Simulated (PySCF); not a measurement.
**C7H4FN: NMR shifts and electronic excitations in gas and solvents**

Aim: compute the NMR shifts and electronic excitations of C7H4FN (`N#Cc1cccc(F)c1`), and see what a dielectric continuum does where one was used.

Programs: PySCF 2.14.0, with density-fitted response routines of our own. Each step states its level of theory. These are calculated values for one molecule, in the gas phase or a continuum, unless marked as measured. Atoms count from 0, in the outputs and in this text.

**The experiment to reproduce.**

From G. Saielli, R. Bini, A. Bagno, Computational 19F NMR. 2. Organic compounds, RSC Adv. 2014, ESI (exp. from Berger-Braun-Kalinowski 1994 and Everett 1995): 19F shift of F7 against CFCl3 (phase not stated) -110.2 ppm.

The results are compared with them further down.

## 1. The starting structure

13 atoms, charge 0, multiplicity 1; geometry from: GFN2-xTB.

Bonds of the start (Å): N0–C1 1.15, C1–C2 1.42, C2–C3 1.40, C3–C4 1.38, C4–C5 1.39, C5–C6 1.39, C6–F7 1.35, C6–C8 1.38, C8–C2 1.39, C3–H9 1.08, C4–H10 1.08, C5–H11 1.08, C8–H12 1.08.

## 2. Geometry optimisation at PBE0-D3(BJ)/def2-SVP

Job settings and geometry (Å):

```
{"job": {"xc": "PBE0", "basis": "def2-SVP", "d3": "d3bj", "grid": 1, "kind": "geom"}, "charge": 0, "multiplicity": 1}
N      3.594790    -0.477856     0.088455
C      2.459603    -0.326041     0.060857
C      1.057305    -0.132779     0.026012
C      0.535831     1.160403    -0.024264
C     -0.833735     1.347459    -0.059539
C     -1.691905     0.260149    -0.044072
C     -1.153944    -1.015416     0.005831
F     -1.986362    -2.072419     0.019062
C      0.208430    -1.238567     0.041545
H      1.207265     2.005347    -0.037268
H     -1.238646     2.346895    -0.100315
H     -2.762603     0.386556    -0.072280
H      0.599584    -2.243244     0.078246
```

Standard output:

```text
step   0  E = -422.94934078  max force = 0.034355
step   1  E = -422.95093086  max force = 0.002328
step   2  E = -422.95094655  max force = 0.000908
step   3  E = -422.95094295  max force = 0.000761
step   4  E = -422.95094810  max force = 0.000161
optimisation converged
```

Wall time 1.9 min (1 thread, shared host).

The steps of the relaxation:

| step | energy from step 0 (eV) | largest force component (eV/Å) |
| --- | --- | --- |
| 0 | 0.0000 | 1.7666 |
| 1 | -0.0433 | 0.1197 |
| 2 | -0.0437 | 0.0467 |
| 3 | -0.0436 | 0.0391 |
| 4 | -0.0437 | 0.0083 |

Distances of close pairs at the start and the end, largest changes first:

| bond | before (Å) | after (Å) | change (Å) |
| --- | --- | --- | --- |
| C6–F7 | 1.345 | 1.328 | -0.017 |
| C1–C2 | 1.416 | 1.433 | +0.017 |
| N0–C1 | 1.146 | 1.159 | +0.013 |
| C5–H11 | 1.079 | 1.091 | +0.013 |
| C4–H10 | 1.079 | 1.092 | +0.013 |
| C8–H12 | 1.079 | 1.090 | +0.012 |
| C3–H9 | 1.079 | 1.091 | +0.011 |
| C3–C4 | 1.383 | 1.391 | +0.009 |

The next job starts from the end point, and lists it.

| at the end point | value |
| --- | --- |
| point group (found at 0.08 Å tolerance) | Cs |
| rotational constants (GHz, main isotopes) | 3.394, 1.187, 0.879 |
| dipole moment (D) | 3.86 |

## 3. Shielding tensors: PBE0/pcSseg-1 in acetone

Job settings and geometry (Å):

```
{"job": {"kind": "nmr", "xc": "PBE0", "basis": "pcSseg-1", "solvent": "acetone", "pop": true}, "charge": 0, "multiplicity": 1}
N      3.612805    -0.238202     0.159416
C      2.464423    -0.084303     0.126970
C      1.045631     0.112565     0.087203
C      0.521202     1.412404     0.037355
C     -0.857905     1.592941     0.000186
C     -1.717727     0.496731     0.012430
C     -1.177417    -0.784000     0.061851
F     -1.993280    -1.831984     0.073685
C      0.192467    -0.999518     0.099734
H      1.198074     2.267583     0.028092
H     -1.272073     2.602466    -0.038777
H     -2.802184     0.616139    -0.015798
H      0.584255    -2.016382     0.138501
```

Level: GIAO PBE0/pcSseg-1 NMR shielding, non-relativistic, IEF-PCM acetone.

Standard output:

```text
coarse grid: 12232 points
cycle   1  E = -423.0938849788  dE =  1.578e+00  |g| = 5.444e-01  |ddm| = 3.746e+00
cycle   2  E = -422.9875728261  dE =  1.063e-01  |g| = 9.131e-01  |ddm| = 1.207e+00
cycle   3  E = -423.1492893334  dE = -1.617e-01  |g| = 1.581e-01  |ddm| = 7.768e-01
cycle   4  E = -423.1541165144  dE = -4.827e-03  |g| = 5.670e-02  |ddm| = 1.462e-01
cycle   5  E = -423.1547406281  dE = -6.241e-04  |g| = 1.455e-02  |ddm| = 4.884e-02
cycle   6  E = -423.1547891620  dE = -4.853e-05  |g| = 4.035e-03  |ddm| = 1.529e-02
cycle   7  E = -423.1547930520  dE = -3.890e-06  |g| = 1.013e-03  |ddm| = 4.062e-03
final grid: 122544 points
cycle   8  E = -423.2129622793  dE = -3.201e-05  |g| = 6.097e-03  |ddm| = 4.244e-02
cycle   9  E = -423.2129592163  dE =  3.063e-06  |g| = 7.742e-03  |ddm| = 1.282e-02
cycle  10  E = -423.2129710336  dE = -1.182e-05  |g| = 1.110e-03  |ddm| = 6.812e-03
cycle  11  E = -423.2129712423  dE = -2.087e-07  |g| = 3.137e-04  |ddm| = 1.067e-03
cycle  12  E = -423.2129712585  dE = -1.625e-08  |g| = 1.690e-04  |ddm| = 3.601e-04
cycle  13  E = -423.2129712642  dE = -5.661e-09  |g| = 3.382e-05  |ddm| = 1.408e-04
cycle  14  E = -423.2129712644  dE = -2.261e-10  |g| = 1.085e-05  |ddm| = 3.252e-05
converged SCF energy = -423.2129712644

GIAO shielding tensors (ppm)
atom      isotropic    diamagn.    paramagn.     s11        s22        s33       span
  0 N      -33.968     342.027    -375.995   -184.993   -158.868    241.955    426.948
  1 C       57.140     257.690    -200.550    -67.280    -52.093    290.792    358.072
  2 C       67.869     259.814    -191.945    -32.318     72.367    163.558    195.876
  3 C       48.043     247.760    -199.717    -57.985     26.536    175.579    233.564
  4 C       46.673     253.889    -207.215    -59.407     23.031    176.396    235.803
  5 C       56.315     255.174    -198.859    -31.804     32.485    168.263    200.067
  6 C       14.804     251.905    -237.101    -74.713     30.167     88.958    163.670
  7 F      290.714     476.395    -185.681    215.547    287.909    368.686    153.139
  8 C       57.543     250.440    -192.897    -26.871     33.828    165.673    192.544
  9 H       23.384      29.402      -6.018     19.896     23.116     27.140      7.243
 10 H       23.321      28.514      -5.194     19.826     24.254     25.882      6.056
 11 H       23.485      28.420      -4.935     20.053     23.927     26.473      6.420
 12 H       23.524      29.593      -6.069     19.694     23.410     27.468      7.774
```

It took 66 s on 1 thread, shared host.

The references, computed at this level on geometries of the same kind, shield at (ppm): 1H TMS 31.24, 13C TMS 185.4, 19F CFCl3 180.4, 15N NH3 268.4. Their shielding less the atom's gives the shift. The references are single molecules in the same continuum, so shifts against H2O, NH3, PH3, H3PO4 or CFCl3 are not on the usual liquid scales and can be off by tens of ppm.

| atoms | environment | σ (ppm) | δ (ppm) | measured |
| --- | --- | --- | --- | --- |
| C6 | aromatic carbon bearing fluorine | 14.8 | 170.6 | – |
| C4 | aromatic CH | 46.7 | 138.8 | – |
| C3 | aromatic CH | 48.0 | 137.4 | – |
| C5 | aromatic CH | 56.3 | 129.1 | – |
| C1 | nitrile carbon | 57.1 | 128.3 | – |
| C8 | aromatic CH | 57.5 | 127.9 | – |
| C2 | substituted aromatic carbon | 67.9 | 117.6 | – |
| H10 | hydrogen on an aromatic CH | 23.32 | 7.92 | – |
| H9 | hydrogen on an aromatic CH | 23.38 | 7.86 | – |
| H11 | hydrogen on an aromatic CH | 23.48 | 7.76 | – |
| H12 | hydrogen on an aromatic CH | 23.52 | 7.72 | – |
| N0 | nitrile nitrogen | -34.0 | 302.4 | – |
| F7 | aryl fluorine | 290.7 | -110.3 | -110.2 |

Sources of the measured values: G. Saielli, R. Bini, A. Bagno, Computational 19F NMR. 2. Organic compounds, RSC Adv. 2014, ESI (exp. from Berger-Braun-Kalinowski 1994 and Everett 1995), against CFCl3.

The run also stored atomic charges by several schemes (e):

| atoms | Mulliken | IAO | Hirshfeld | ESP fit |
| --- | --- | --- | --- | --- |
| N0 | -0.32 | -0.30 | -0.27 | -0.53 |
| C1 | 0.20 | 0.17 | 0.09 | 0.43 |
| C2 | -0.29 | -0.05 | 0.01 | 0.03 |
| C3 | 0.04 | -0.14 | -0.03 | -0.25 |
| C4 | -0.08 | -0.13 | -0.03 | -0.05 |
| C5 | -0.12 | -0.17 | -0.04 | -0.30 |
| C6 | 0.32 | 0.30 | 0.09 | 0.43 |
| F7 | -0.27 | -0.26 | -0.08 | -0.21 |
| C8 | -0.02 | -0.17 | -0.05 | -0.35 |

Mayer bond orders: N0–C1 3.03, C1–C2 1.05, C2–C3 1.36, C3–C4 1.44, C4–C5 1.41, C5–C6 1.42, C6–F7 0.89, C6–C8 1.43, C8–C2 1.32.

Ring of atoms C2, C3, C4, C5, C6, C8: NICS(0) -10.5, NICS(1) -11.5, NICS(1)zz -27.5 ppm (means of both faces).

## 4. Nuclear shieldings: PBE0/pcSseg-1 in benzene

Settings changed since step 3:

```diff
@@ -1,2 +1,2 @@
-{"job": {"kind": "nmr", "xc": "PBE0", "basis": "pcSseg-1", "solvent": "acetone", "pop": true}, "charge": 0, "multiplicity": 1}
+{"job": {"kind": "nmr", "xc": "PBE0", "basis": "pcSseg-1", "solvent": "benzene", "pop": false}, "charge": 0, "multiplicity": 1}
 N      3.612805    -0.238202     0.159416
```

Method: GIAO PBE0/pcSseg-1 NMR shielding, non-relativistic, IEF-PCM benzene.

Standard output:

```text
coarse grid: 12232 points
cycle   1  E = -423.0850329982  dE =  1.587e+00  |g| = 5.556e-01  |ddm| = 3.746e+00
cycle   2  E = -422.9538008510  dE =  1.312e-01  |g| = 9.805e-01  |ddm| = 1.302e+00
cycle   3  E = -423.1425996209  dE = -1.888e-01  |g| = 1.778e-01  |ddm| = 8.717e-01
cycle   4  E = -423.1487716085  dE = -6.172e-03  |g| = 6.029e-02  |ddm| = 1.648e-01
cycle   5  E = -423.1494719932  dE = -7.004e-04  |g| = 1.722e-02  |ddm| = 5.610e-02
cycle   6  E = -423.1495424007  dE = -7.041e-05  |g| = 4.800e-03  |ddm| = 1.926e-02
cycle   7  E = -423.1495480685  dE = -5.668e-06  |g| = 1.207e-03  |ddm| = 5.257e-03
final grid: 122544 points
cycle   8  E = -423.2077440741  dE = -3.195e-05  |g| = 5.956e-03  |ddm| = 4.203e-02
cycle   9  E = -423.2077406195  dE =  3.455e-06  |g| = 7.665e-03  |ddm| = 1.301e-02
cycle  10  E = -423.2077524931  dE = -1.187e-05  |g| = 1.148e-03  |ddm| = 6.967e-03
cycle  11  E = -423.2077527209  dE = -2.278e-07  |g| = 3.432e-04  |ddm| = 1.139e-03
cycle  12  E = -423.2077527414  dE = -2.051e-08  |g| = 1.828e-04  |ddm| = 4.076e-04
cycle  13  E = -423.2077527480  dE = -6.559e-09  |g| = 4.089e-05  |ddm| = 1.536e-04
cycle  14  E = -423.2077527483  dE = -3.270e-10  |g| = 1.465e-05  |ddm| = 4.064e-05
converged SCF energy = -423.2077527483

GIAO shielding tensors (ppm)
atom      isotropic    diamagn.    paramagn.     s11        s22        s33       span
  0 N      -45.345     340.970    -386.315   -198.894   -176.663    239.520    438.414
  1 C       59.198     257.673    -198.475    -64.610    -50.020    292.225    356.835
  2 C       66.176     259.388    -193.212    -35.126     69.322    164.334    199.460
  3 C       49.131     248.154    -199.023    -56.646     29.721    174.319    230.964
  4 C       47.530     254.171    -206.641    -59.047     26.045    175.591    234.638
  5 C       57.915     255.351    -197.436    -30.065     36.215    167.596    197.661
  6 C       14.637     251.607    -236.970    -74.778     29.186     89.504    164.282
  7 F      287.828     476.135    -188.307    211.266    284.701    367.516    156.249
  8 C       57.992     250.725    -192.733    -26.551     36.096    164.430    190.981
  9 H       23.576      29.571      -5.995     20.148     23.305     27.275      7.126
 10 H       23.529      28.732      -5.203     20.100     24.389     26.099      5.999
 11 H       23.708      28.640      -4.932     20.321     24.146     26.658      6.337
 12 H       23.687      29.789      -6.102     19.944     23.499     27.617      7.673
```

It took 56 s on 1 thread, shared host.

This run: δ C6 170.2, C4 137.3, C3 135.7, C5 127.0, H10 7.73, H9 7.68 ppm.

## 5. Shielding tensors: PBE0/pcSseg-1 in chloroform

Settings changed since step 4:

```diff
@@ -1,2 +1,2 @@
-{"job": {"kind": "nmr", "xc": "PBE0", "basis": "pcSseg-1", "solvent": "benzene", "pop": false}, "charge": 0, "multiplicity": 1}
+{"job": {"kind": "nmr", "xc": "PBE0", "basis": "pcSseg-1", "solvent": "chloroform", "pop": false}, "charge": 0, "multiplicity": 1}
 N      3.612805    -0.238202     0.159416
```

Method: GIAO PBE0/pcSseg-1 NMR shielding, non-relativistic, IEF-PCM chloroform.

Standard output:

```text
coarse grid: 12232 points
cycle   1  E = -423.0898984999  dE =  1.582e+00  |g| = 5.494e-01  |ddm| = 3.746e+00
cycle   2  E = -422.9728381126  dE =  1.171e-01  |g| = 9.428e-01  |ddm| = 1.248e+00
cycle   3  E = -423.1462150743  dE = -1.734e-01  |g| = 1.668e-01  |ddm| = 8.179e-01
cycle   4  E = -423.1516223555  dE = -5.407e-03  |g| = 5.832e-02  |ddm| = 1.543e-01
cycle   5  E = -423.1522809446  dE = -6.586e-04  |g| = 1.567e-02  |ddm| = 5.194e-02
cycle   6  E = -423.1523381067  dE = -5.716e-05  |g| = 4.362e-03  |ddm| = 1.694e-02
cycle   7  E = -423.1523427224  dE = -4.616e-06  |g| = 1.090e-03  |ddm| = 4.548e-03
final grid: 122544 points
cycle   8  E = -423.2105244161  dE = -3.197e-05  |g| = 6.039e-03  |ddm| = 4.221e-02
cycle   9  E = -423.2105211952  dE =  3.221e-06  |g| = 7.710e-03  |ddm| = 1.292e-02
cycle  10  E = -423.2105330409  dE = -1.185e-05  |g| = 1.116e-03  |ddm| = 6.894e-03
cycle  11  E = -423.2105332530  dE = -2.120e-07  |g| = 3.084e-04  |ddm| = 1.084e-03
cycle  12  E = -423.2105332682  dE = -1.529e-08  |g| = 1.751e-04  |ddm| = 3.675e-04
cycle  13  E = -423.2105332744  dE = -6.124e-09  |g| = 3.707e-05  |ddm| = 1.473e-04
cycle  14  E = -423.2105332746  dE = -2.693e-10  |g| = 1.234e-05  |ddm| = 3.524e-05
converged SCF energy = -423.2105332746

GIAO shielding tensors (ppm)
atom      isotropic    diamagn.    paramagn.     s11        s22        s33       span
  0 N      -39.201     341.536    -380.737   -191.453   -167.034    240.883    432.336
  1 C       58.104     257.689    -199.586    -66.043    -51.128    291.482    357.525
  2 C       67.093     259.618    -192.525    -33.626     70.980    163.925    197.551
  3 C       48.556     247.951    -199.395    -57.367     28.045    174.991    232.358
  4 C       47.084     254.025    -206.941    -59.235     24.464    176.021    235.256
  5 C       57.063     255.263    -198.200    -31.002     34.236    167.956    198.959
  6 C       14.727     251.761    -237.034    -74.743     29.712     89.211    163.954
  7 F      289.408     476.275    -186.867    213.604    286.462    368.157    154.553
  8 C       57.747     250.578    -192.831    -26.737     34.877    165.102    191.838
  9 H       23.475      29.481      -6.006     20.015     23.205     27.204      7.189
 10 H       23.419      28.616      -5.197     19.955     24.318     25.985      6.030
 11 H       23.589      28.522      -4.933     20.179     24.030     26.560      6.381
 12 H       23.599      29.683      -6.083     19.809     23.450     27.537      7.728
```

Run time: 59 s. Hardware: 1 thread, shared host.

Key values: δ C6 170.4, C4 138.1, C3 136.6, C5 128.1, H10 7.83, H9 7.77 ppm.

## 6. Shielding tensors: WP04/pcSseg-1 in chloroform

Settings changed since step 5:

```diff
@@ -1,2 +1,2 @@
-{"job": {"kind": "nmr", "xc": "PBE0", "basis": "pcSseg-1", "solvent": "chloroform", "pop": false}, "charge": 0, "multiplicity": 1}
+{"job": {"kind": "nmr", "xc": "WP04", "basis": "pcSseg-1", "solvent": "chloroform", "pop": false}, "charge": 0, "multiplicity": 1}
 N      3.612805    -0.238202     0.159416
```

Method: GIAO WP04/pcSseg-1 NMR shielding, non-relativistic, IEF-PCM chloroform.

Standard output:

```text
coarse grid: 12232 points
cycle   1  E = -432.7872511062  dE =  1.424e+00  |g| = 8.917e-01  |ddm| = 3.867e+00
cycle   2  E = -432.4450233741  dE =  3.422e-01  |g| = 1.569e+00  |ddm| = 2.041e+00
cycle   3  E = -432.8955485062  dE = -4.505e-01  |g| = 4.021e-01  |ddm| = 1.477e+00
cycle   4  E = -432.9314568599  dE = -3.591e-02  |g| = 9.738e-02  |ddm| = 3.273e-01
cycle   5  E = -432.9330584982  dE = -1.602e-03  |g| = 3.452e-02  |ddm| = 9.030e-02
cycle   6  E = -432.9333089413  dE = -2.504e-04  |g| = 1.076e-02  |ddm| = 3.496e-02
cycle   7  E = -432.9333391237  dE = -3.018e-05  |g| = 2.681e-03  |ddm| = 1.150e-02
cycle   8  E = -432.9333408939  dE = -1.770e-06  |g| = 7.734e-04  |ddm| = 2.849e-03
final grid: 122544 points
cycle   9  E = -433.0197367344  dE = -5.039e-05  |g| = 8.010e-03  |ddm| = 5.398e-02
cycle  10  E = -433.0197215667  dE =  1.517e-05  |g| = 1.209e-02  |ddm| = 1.783e-02
cycle  11  E = -433.0197508685  dE = -2.930e-05  |g| = 1.947e-03  |ddm| = 1.110e-02
cycle  12  E = -433.0197514759  dE = -6.074e-07  |g| = 8.736e-04  |ddm| = 1.913e-03
cycle  13  E = -433.0197516303  dE = -1.545e-07  |g| = 2.037e-04  |ddm| = 6.697e-04
cycle  14  E = -433.0197516382  dE = -7.910e-09  |g| = 7.221e-05  |ddm| = 2.089e-04
cycle  15  E = -433.0197516394  dE = -1.180e-09  |g| = 2.663e-05  |ddm| = 7.692e-05
cycle  16  E = -433.0197516396  dE = -1.797e-10  |g| = 6.461e-06  |ddm| = 2.657e-05
converged SCF energy = -433.0197516396

GIAO shielding tensors (ppm)
atom      isotropic    diamagn.    paramagn.     s11        s22        s33       span
  0 N      -43.289     341.450    -384.739   -197.442   -171.609    239.184    436.626
  1 C       50.000     260.223    -210.223    -74.886    -62.740    287.625    362.511
  2 C       55.121     258.538    -203.417    -43.572     59.144    149.792    193.364
  3 C       35.419     249.534    -214.115    -71.010     15.266    162.003    233.012
  4 C       35.685     254.716    -219.032    -70.668     14.934    162.787    233.455
  5 C       44.512     255.856    -211.344    -43.490     21.342    155.684    199.174
  6 C        1.690     254.001    -252.311    -85.555     16.153     74.472    160.027
  7 F      293.056     479.996    -186.940    218.168    298.637    362.364    144.196
  8 C       44.681     252.463    -207.782    -40.006     20.700    153.348    193.354
  9 H       24.017      30.024      -6.007     20.674     23.518     27.859      7.186
 10 H       24.027      28.945      -4.917     20.710     24.629     26.743      6.033
 11 H       24.148      28.758      -4.610     20.810     24.341     27.292      6.482
 12 H       24.137      30.447      -6.310     20.435     23.774     28.202      7.766
```

Run time: 60 s. Hardware: 1 thread, shared host.

This run: δ C6 171.4, C3 137.7, C4 137.4, C5 128.6, H9 7.53, H10 7.52 ppm.

## 7. Shielding tensors: wB97X-D/pcSseg-1 in chloroform

Settings changed since step 6:

```diff
@@ -1,2 +1,2 @@
-{"job": {"kind": "nmr", "xc": "WP04", "basis": "pcSseg-1", "solvent": "chloroform", "pop": false}, "charge": 0, "multiplicity": 1}
+{"job": {"kind": "nmr", "xc": "wB97X-D", "basis": "pcSseg-1", "solvent": "chloroform", "pop": false}, "charge": 0, "multiplicity": 1}
 N      3.612805    -0.238202     0.159416
```

With the program's defaults for keys left out, this is: GIAO wB97X-D/pcSseg-1 NMR shielding, non-relativistic, IEF-PCM chloroform.

Standard output:

```text
coarse grid: 12232 points
cycle   1  E = -423.3824320935  dE =  1.886e+00  |g| = 6.448e-01  |ddm| = 3.705e+00
cycle   2  E = -423.3322906498  dE =  5.014e-02  |g| = 8.698e-01  |ddm| = 1.198e+00
cycle   3  E = -423.4747534484  dE = -1.425e-01  |g| = 8.539e-02  |ddm| = 6.609e-01
cycle   4  E = -423.4758303614  dE = -1.077e-03  |g| = 5.701e-02  |ddm| = 9.987e-02
cycle   5  E = -423.4764808962  dE = -6.505e-04  |g| = 9.674e-03  |ddm| = 5.105e-02
cycle   6  E = -423.4764990825  dE = -1.819e-05  |g| = 3.371e-03  |ddm| = 1.239e-02
cycle   7  E = -423.4765016377  dE = -2.555e-06  |g| = 5.439e-04  |ddm| = 3.668e-03
final grid: 122544 points
cycle   8  E = -423.5377599543  dE = -1.610e-04  |g| = 7.060e-03  |ddm| = 6.149e-02
cycle   9  E = -423.5377577229  dE =  2.231e-06  |g| = 8.176e-03  |ddm| = 1.311e-02
cycle  10  E = -423.5377683928  dE = -1.067e-05  |g| = 1.089e-03  |ddm| = 5.415e-03
cycle  11  E = -423.5377685599  dE = -1.671e-07  |g| = 7.087e-04  |ddm| = 1.408e-03
cycle  12  E = -423.5377686599  dE = -9.991e-08  |g| = 7.996e-05  |ddm| = 6.193e-04
cycle  13  E = -423.5377686613  dE = -1.472e-09  |g| = 3.335e-05  |ddm| = 1.238e-04
cycle  14  E = -423.5377686617  dE = -3.422e-10  |g| = 8.422e-06  |ddm| = 5.001e-05
converged SCF energy = -423.5377686617

GIAO shielding tensors (ppm)
atom      isotropic    diamagn.    paramagn.     s11        s22        s33       span
  0 N      -37.295     341.907    -379.202   -192.614   -165.705    246.435    439.050
  1 C       57.900     258.147    -200.247    -67.733    -52.668    294.102    361.835
  2 C       65.692     260.321    -194.629    -38.962     71.567    164.470    203.432
  3 C       47.270     248.814    -201.544    -60.543     27.544    174.810    235.353
  4 C       46.156     254.516    -208.360    -62.178     24.158    176.486    238.664
  5 C       55.869     255.853    -199.984    -33.852     33.495    167.964    201.816
  6 C       13.717     252.320    -238.604    -78.389     30.507     89.033    167.422
  7 F      298.309     476.532    -178.223    225.690    297.001    372.237    146.546
  8 C       56.397     251.536    -195.139    -29.673     34.086    164.778    194.451
  9 H       23.561      29.508      -5.947     20.117     23.254     27.311      7.193
 10 H       23.522      28.670      -5.149     20.097     24.394     26.075      5.978
 11 H       23.672      28.547      -4.875     20.265     24.097     26.653      6.388
 12 H       23.669      29.729      -6.059     19.883     23.483     27.642      7.759
```

It took 71 s on 1 thread, shared host.

In short: δ C6 171.6, C4 139.1, C3 138.0, C5 129.4, H10 7.84, H9 7.80 ppm.

[end of part 1 of 2]
